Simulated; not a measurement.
**C₃H₁₃BOSi: single points with varied inputs**

How do the results and run time of C₃H₁₃BOSi respond when the settings are drawn wide?

Program: an electronic-structure code, Gaussian basis. Level of theory: the settings change from run to run. These are calculated values, not measurements.

1 further run of the same task is left out (it didn't finish). Runs told in other sessions of the task aren't counted.

### Step 1. The relaxed structure

The geometry comes from an earlier relaxation with PBE0-D4 in a triple-zeta def2 set; it is a stationary point, not always the lowest conformer.

19 atoms, charge 0, spin multiplicity 1.

Atoms are counted from 1 here; the program's logs count them from 0.

Bond lengths: C1–B2 1.578 Å, C1–H7 1.094 Å, C1–H8 1.099 Å, C1–H9 1.093 Å, B2–C3 1.579 Å, B2–C4 1.574 Å, C3–H10 1.094 Å, C3–H11 1.099 Å, C3–H12 1.095 Å, C4–H13 1.092 Å, C4–H14 1.099 Å, C4–H15 1.093 Å, O5–Si6 1.657 Å, O5–H16 0.959 Å, Si6–H17 1.486 Å, Si6–H18 1.479 Å, Si6–H19 1.487 Å. Angles: B2–C1–H7 114.2°, B2–C1–H8 106.9°, B2–C1–H9 114.2°, H7–C1–H8 105.8°, H7–C1–H9 109.0°, H8–C1–H9 106.0°, C1–B2–C3 118.9°, C1–B2–C4 119.3°, C3–B2–C4 119.3°, B2–C3–H10 113.7°, B2–C3–H11 107.4°, B2–C3–H12 114.3°, H10–C3–H11 105.9°, H10–C3–H12 109.3°, H11–C3–H12 105.8°, B2–C4–H13 113.7°, B2–C4–H14 107.5°, B2–C4–H15 113.6° and more.

### Step 2. BLYP/pcseg-2

This run has high accuracy, the search for lower states set to full.

in.yaml reads:

```yaml
crystal:
  periodic: [false, false, false]
  atoms:
    - {symbol: C, position_ang: [-0.558515, -1.480722, 0.492000]}
    - {symbol: B, position_ang: [0.371763, -0.671344, -0.492628]}
    - {symbol: C, position_ang: [1.933713, -0.692715, -0.259580]}
    - {symbol: C, position_ang: [-0.192078, -0.221499, -1.892076]}
    - {symbol: O, position_ang: [0.121148, 1.445016, 0.544225]}
    - {symbol: Si, position_ang: [-1.270252, 1.884867, 1.330242]}
    - {symbol: H, position_ang: [-1.613128, -1.193315, 0.451125]}
    - {symbol: H, position_ang: [-0.521776, -2.532726, 0.174805]}
    - {symbol: H, position_ang: [-0.226932, -1.467636, 1.533886]}
    - {symbol: H, position_ang: [2.460469, 0.136834, -0.740000]}
    - {symbol: H, position_ang: [2.322606, -1.607108, -0.728742]}
    - {symbol: H, position_ang: [2.231201, -0.748317, 0.792415]}
    - {symbol: H, position_ang: [0.396096, 0.565058, -2.370546]}
    - {symbol: H, position_ang: [-0.152791, -1.093383, -2.560572]}
    - {symbol: H, position_ang: [-1.239371, 0.090726, -1.861901]}
    - {symbol: H, position_ang: [0.955599, 1.535544, 1.007641]}
    - {symbol: H, position_ang: [-1.444916, 1.120760, 2.592719]}
    - {symbol: H, position_ang: [-2.371711, 1.589879, 0.388702]}
    - {symbol: H, position_ang: [-1.243126, 3.335782, 1.654683]}
basis:
  gaussian: {orbitals: pcseg-2}
hamiltonian: {xc: {name: BLYP}}
accuracy: high
scf: {lower_state_search: full}
```

Run with:

```bash
> dft run in.yaml --threads 4 --pin off --events-out ev --progress --plain --max-ram 11315MiB
```

What it wrote:

```text
Functional definition: BLYP
  name "BLYP"
  cite "Becke, Phys. Rev. A 38, 3098 (1988) doi:10.1103/PhysRevA.38.3098"
  cite "Lee, Yang & Parr, Phys. Rev. B 37, 785 (1988) doi:10.1103/PhysRevB.37.785"
  parameter beta = 0.0042
  parameter a = 0.04918
  parameter b = 0.132
  parameter c = 0.2533
  parameter d = 0.349
  exchange = b88_x(beta = beta)
  correlation = lyp_c(a = a, b = b, c = c, d = d)
6926 factors; integrals over basis functions are off by at most 1.9e-8 eV
mean field evaluation 1: about -13894.7135 eV, gradient 1.2e2 eV
mean field evaluation 2: about -13894.6951 eV, gradient 1.2e2 eV
mean field evaluation 4: about -13918.2145 eV, gradient 5.2e1 eV
mean field evaluation 8: about -13925.3165 eV, gradient 4.3e-1 eV
mean field evaluation 16: about -13925.3111 eV, gradient 6.8e-4 eV
mean field evaluation 32: about -13885.4400 eV, gradient 1.0e2 eV
mean field -13925.31111557 eV, -511.7457445824 hartree, gradient 1.9e-8 eV, S^2 0.000000; 0 other end points of the search recorded, 0 dependent functions left out
reference -13925.31119394 eV, -511.7457474622 hartree; 29, 29 occupied and 337, 337 virtual orbitals, 6926 factors
Total energy: -13925.31119394 eV, -511.7457474622 hartree
```

It took 43 s on 4 threads of Arm Neoverse V1, shared host; peak memory 4.7 GiB.

### Step 3. SPW92/pcseg-2

Options: charge +1, multiplicity 2, density fitting with def2-universal-jkfit, a grid of angular degree 23.

in.yaml, as its differences from that of step 2:

```diff
@@ -23,5 +23,5 @@
 basis:
-  gaussian: {orbitals: pcseg-2}
-hamiltonian: {xc: {name: BLYP}}
-accuracy: high
-scf: {lower_state_search: full}
+  gaussian: {orbitals: pcseg-2, fitting: {mean_field: def2-universal-jkfit}, final_grid: {core_spheres: 8, valence_spheres: 7, degree: 23}}
+total_charge: 1
+magnetization: {spin_polarized: true, initial_magnetization: 1}
+hamiltonian: {xc: {name: SPW92}}
```

The command is unchanged.

What it wrote:

```text
Functional definition: SPW92
  name "SPW92"
  cite "Dirac, Proc. Camb. Phil. Soc. 26, 376 (1930) doi:10.1017/S0305004100016108"
  cite "Slater, Phys. Rev. 81, 385 (1951) doi:10.1103/PhysRev.81.385"
  cite "Perdew & Wang, Phys. Rev. B 45, 13244 (1992) doi:10.1103/PhysRevB.45.13244"
  exchange = slater_x
  correlation = pw_c
739 factors; integrals over basis functions are off by at most 1.2e0 eV
mean field evaluation 1: about -13786.9587 eV, gradient 1.0e2 eV
mean field evaluation 2: about -13357.7499 eV, gradient 2.5e2 eV
mean field evaluation 4: about -13821.7310 eV, gradient 4.0e1 eV
mean field evaluation 8: about -13829.0251 eV, gradient 1.7e1 eV
mean field evaluation 16: about -13832.1338 eV, gradient 2.4e-1 eV
mean field evaluation 32: about -13829.0869 eV, gradient 1.3e1 eV
mean field evaluation 64: about -13832.1024 eV, gradient 3.3e-1 eV
mean field -13832.13485552 eV, -508.3215801828 hartree, gradient 3.6e-6 eV, S^2 0.750860; 8 other end points of the search recorded, 0 dependent functions left out
reference -13832.13492193 eV, -508.3215826231 hartree; 29, 28 occupied and 337, 338 virtual orbitals, 739 factors
Total energy: -13832.13492193 eV, -508.3215826231 hartree
```

Wall time 18 s (4 threads of Arm Neoverse V1, shared host).

⟨S²⟩ 0.751.

### Step 4. BLYP/ANO-RCC-VTZP

Set apart from the defaults: atoms shaken by 0.08 Å, density fitting with cc-pVTZ-jkfit, D4 dispersion.

in.yaml reads:

```yaml
crystal:
  periodic: [false, false, false]
  atoms:
    - {symbol: C, position_ang: [-0.561323, -1.544077, 0.467116]}
    - {symbol: B, position_ang: [0.312717, -0.517633, -0.512770]}
    - {symbol: C, position_ang: [1.944283, -0.642607, -0.230541]}
    - {symbol: C, position_ang: [-0.244455, -0.210077, -2.052096]}
    - {symbol: O, position_ang: [0.078087, 1.481617, 0.397064]}
    - {symbol: Si, position_ang: [-1.342477, 1.833946, 1.297822]}
    - {symbol: H, position_ang: [-1.693844, -1.177409, 0.525412]}
    - {symbol: H, position_ang: [-0.559277, -2.544307, 0.228561]}
    - {symbol: H, position_ang: [-0.234425, -1.447842, 1.542695]}
    - {symbol: H, position_ang: [2.356408, 0.181948, -0.848731]}
    - {symbol: H, position_ang: [2.365835, -1.540656, -0.684684]}
    - {symbol: H, position_ang: [2.175536, -0.748218, 0.823579]}
    - {symbol: H, position_ang: [0.365351, 0.580652, -2.424678]}
    - {symbol: H, position_ang: [-0.168729, -1.144283, -2.429135]}
    - {symbol: H, position_ang: [-1.260913, 0.113877, -1.891572]}
    - {symbol: H, position_ang: [0.942570, 1.621419, 0.970144]}
    - {symbol: H, position_ang: [-1.478898, 1.066820, 2.467827]}
    - {symbol: H, position_ang: [-2.454692, 1.496573, 0.383371]}
    - {symbol: H, position_ang: [-1.165035, 3.278750, 1.664030]}
basis:
  gaussian: {orbitals: ANO-RCC-VTZP, fitting: {mean_field: cc-pVTZ-jkfit}}
hamiltonian: {xc: {name: BLYP}, dispersion: d4}
output: {forces: true}
```

The command is unchanged.

What it wrote (excerpt; [...] marks lines left out):

```text
Functional definition: BLYP
  name "BLYP"
  cite "Becke, Phys. Rev. A 38, 3098 (1988) doi:10.1103/PhysRevA.38.3098"
  cite "Lee, Yang & Parr, Phys. Rev. B 37, 785 (1988) doi:10.1103/PhysRevB.37.785"
[...]
906 factors; integrals over basis functions are off by at most 4.4e-1 eV
[...]
mean field -13943.56019168 eV, -512.4163857597 hartree, gradient 2.3e-5 eV, S^2 0.000000; 0 other end points of the search recorded, 0 dependent functions left out
[...]
reference -13943.56073614 eV, -512.4164057682 hartree; 29, 29 occupied and 337, 337 virtual orbitals, 906 factors
Total energy: -13944.43039268 eV, -512.4483650566 hartree
Relativity: scalar
Atom 0 at    -0.561323    -1.544077     0.467116 Å, force    -1.726658     4.901632     1.422215 eV/Å
Atom 1 at     0.312717    -0.517633    -0.512770 Å, force     0.582499    -2.069879    -0.018349 eV/Å
[...]
Atom 9 at     2.356408     0.181948    -0.848731 Å, force     0.612998    -0.013161     0.948797 eV/Å
Atom 10 at     2.365835    -1.540656    -0.684684 Å, force    -0.204867    -0.380024    -0.264927 eV/Å
Atom 11 at     2.175536    -0.748218     0.823579 Å, force     0.382906     0.654894     0.322274 eV/Å
Atom 12 at     0.365351     0.580652    -2.424678 Å, force     0.413798     0.362312    -1.037266 eV/Å
Atom 13 at    -0.168729    -1.144283    -2.429135 Å, force     0.183152    -2.833726    -2.055326 eV/Å
Atom 14 at    -1.260913     0.113877    -1.891572 Å, force    -0.625576     0.066525    -0.533779 eV/Å
Atom 15 at     0.942570     1.621419     0.970144 Å, force    -2.168920    -0.422938    -1.628885 eV/Å
Atom 16 at    -1.478898     1.066820     2.467827 Å, force    -0.031344    -0.920114     1.389217 eV/Å
Atom 17 at    -2.454692     1.496573     0.383371 Å, force    -0.028423     0.231253    -0.055517 eV/Å
Atom 18 at    -1.165035     3.278750     1.664030 Å, force    -0.345420    -0.160982    -0.052055 eV/Å
Dipole moment:    -0.025175     0.331061     0.425306 e Å
```

Run time: 14 s. Hardware: 4 threads of Arm Neoverse V1, shared host; peak memory 1.1 GiB.

Largest force 5.388 eV/Å, dipole 2.59 D.

### Step 5. wB97M-V/def2-TZVPP

in.yaml reads:

```yaml
crystal:
  periodic: [false, false, false]
  atoms:
    - {symbol: C, position_ang: [-0.558515, -1.480722, 0.492000]}
    - {symbol: B, position_ang: [0.371763, -0.671344, -0.492628]}
    - {symbol: C, position_ang: [1.933713, -0.692715, -0.259580]}
    - {symbol: C, position_ang: [-0.192078, -0.221499, -1.892076]}
    - {symbol: O, position_ang: [0.121148, 1.445016, 0.544225]}
    - {symbol: Si, position_ang: [-1.270252, 1.884867, 1.330242]}
    - {symbol: H, position_ang: [-1.613128, -1.193315, 0.451125]}
    - {symbol: H, position_ang: [-0.521776, -2.532726, 0.174805]}
    - {symbol: H, position_ang: [-0.226932, -1.467636, 1.533886]}
    - {symbol: H, position_ang: [2.460469, 0.136834, -0.740000]}
    - {symbol: H, position_ang: [2.322606, -1.607108, -0.728742]}
    - {symbol: H, position_ang: [2.231201, -0.748317, 0.792415]}
    - {symbol: H, position_ang: [0.396096, 0.565058, -2.370546]}
    - {symbol: H, position_ang: [-0.152791, -1.093383, -2.560572]}
    - {symbol: H, position_ang: [-1.239371, 0.090726, -1.861901]}
    - {symbol: H, position_ang: [0.955599, 1.535544, 1.007641]}
    - {symbol: H, position_ang: [-1.444916, 1.120760, 2.592719]}
    - {symbol: H, position_ang: [-2.371711, 1.589879, 0.388702]}
    - {symbol: H, position_ang: [-1.243126, 3.335782, 1.654683]}
basis:
  gaussian: {orbitals: def2-TZVPP}
hamiltonian: {xc: {name: wB97M-V}}
output: {forces: true}
```

Launched as before.

What it wrote (excerpt; [...] marks lines left out):

```text
Functional definition: wB97M-V
  name "wB97M-V"
  cite "Mardirossian & Head-Gordon, J. Chem. Phys. 144, 214110 (2016) doi:10.1063/1.4952647"
  cite "Becke, J. Chem. Phys. 107, 8554 (1997) doi:10.1063/1.475007"
  cite "Vydrov & Van Voorhis, J. Chem. Phys. 133, 244103 (2010) doi:10.1063/1.3521275"
  # Of w^i u^j: cxij and so on, Table III.
[...]
  gx(w, u) = 1 - cx + cx01*u + cx10*w
  gss(w, u) = css00 + css04*u^4 + css10*w + css20*w^2 + css43*w^4*u^3
  gos(w, u) = cos00 + cos10*w + (cos20 + cos21*u)*w^2 + (cos60 + cos61*u)*w^6
[...]
      + integral(e_c_pw_mod_opposite_spin*gos(b97_w_opposite, b97_u_opposite)) + vv10(b, c)
1918 factors; their error is unknown
515 factors; integrals over basis functions are off by at most 1.1e-5 eV
[...]
Atom 9 at     2.460469     0.136834    -0.740000 Å, force    -0.040228    -0.044023     0.030843 eV/Å
Atom 10 at     2.322606    -1.607108    -0.728742 Å, force    -0.028408     0.052611     0.025721 eV/Å
Atom 11 at     2.231201    -0.748317     0.792415 Å, force    -0.025524     0.010154    -0.058874 eV/Å
Atom 12 at     0.396096     0.565058    -2.370546 Å, force    -0.031682    -0.045757     0.036003 eV/Å
Atom 13 at    -0.152791    -1.093383    -2.560572 Å, force    -0.000541     0.047560     0.043437 eV/Å
Atom 14 at    -1.239371     0.090726    -1.861901 Å, force     0.059756    -0.015836     0.006159 eV/Å
Atom 15 at     0.955599     1.535544     1.007641 Å, force    -0.001028     0.001685    -0.022555 eV/Å
Atom 16 at    -1.444916     1.120760     2.592719 Å, force     0.025656     0.086166    -0.151412 eV/Å
Atom 17 at    -2.371711     1.589879     0.388702 Å, force     0.133029     0.028969     0.107302 eV/Å
Atom 18 at    -1.243126     3.335782     1.654683 Å, force    -0.001703    -0.179147    -0.037963 eV/Å
Dipole moment:     0.092100     0.185199     0.264057 e Å
```

Run time: 26 s. Hardware: 4 threads of Arm Neoverse V1, shared host; peak memory 2.1 GiB.

Largest force 0.308 eV/Å, dipole 1.61 D.

[end of part 1 of 2]
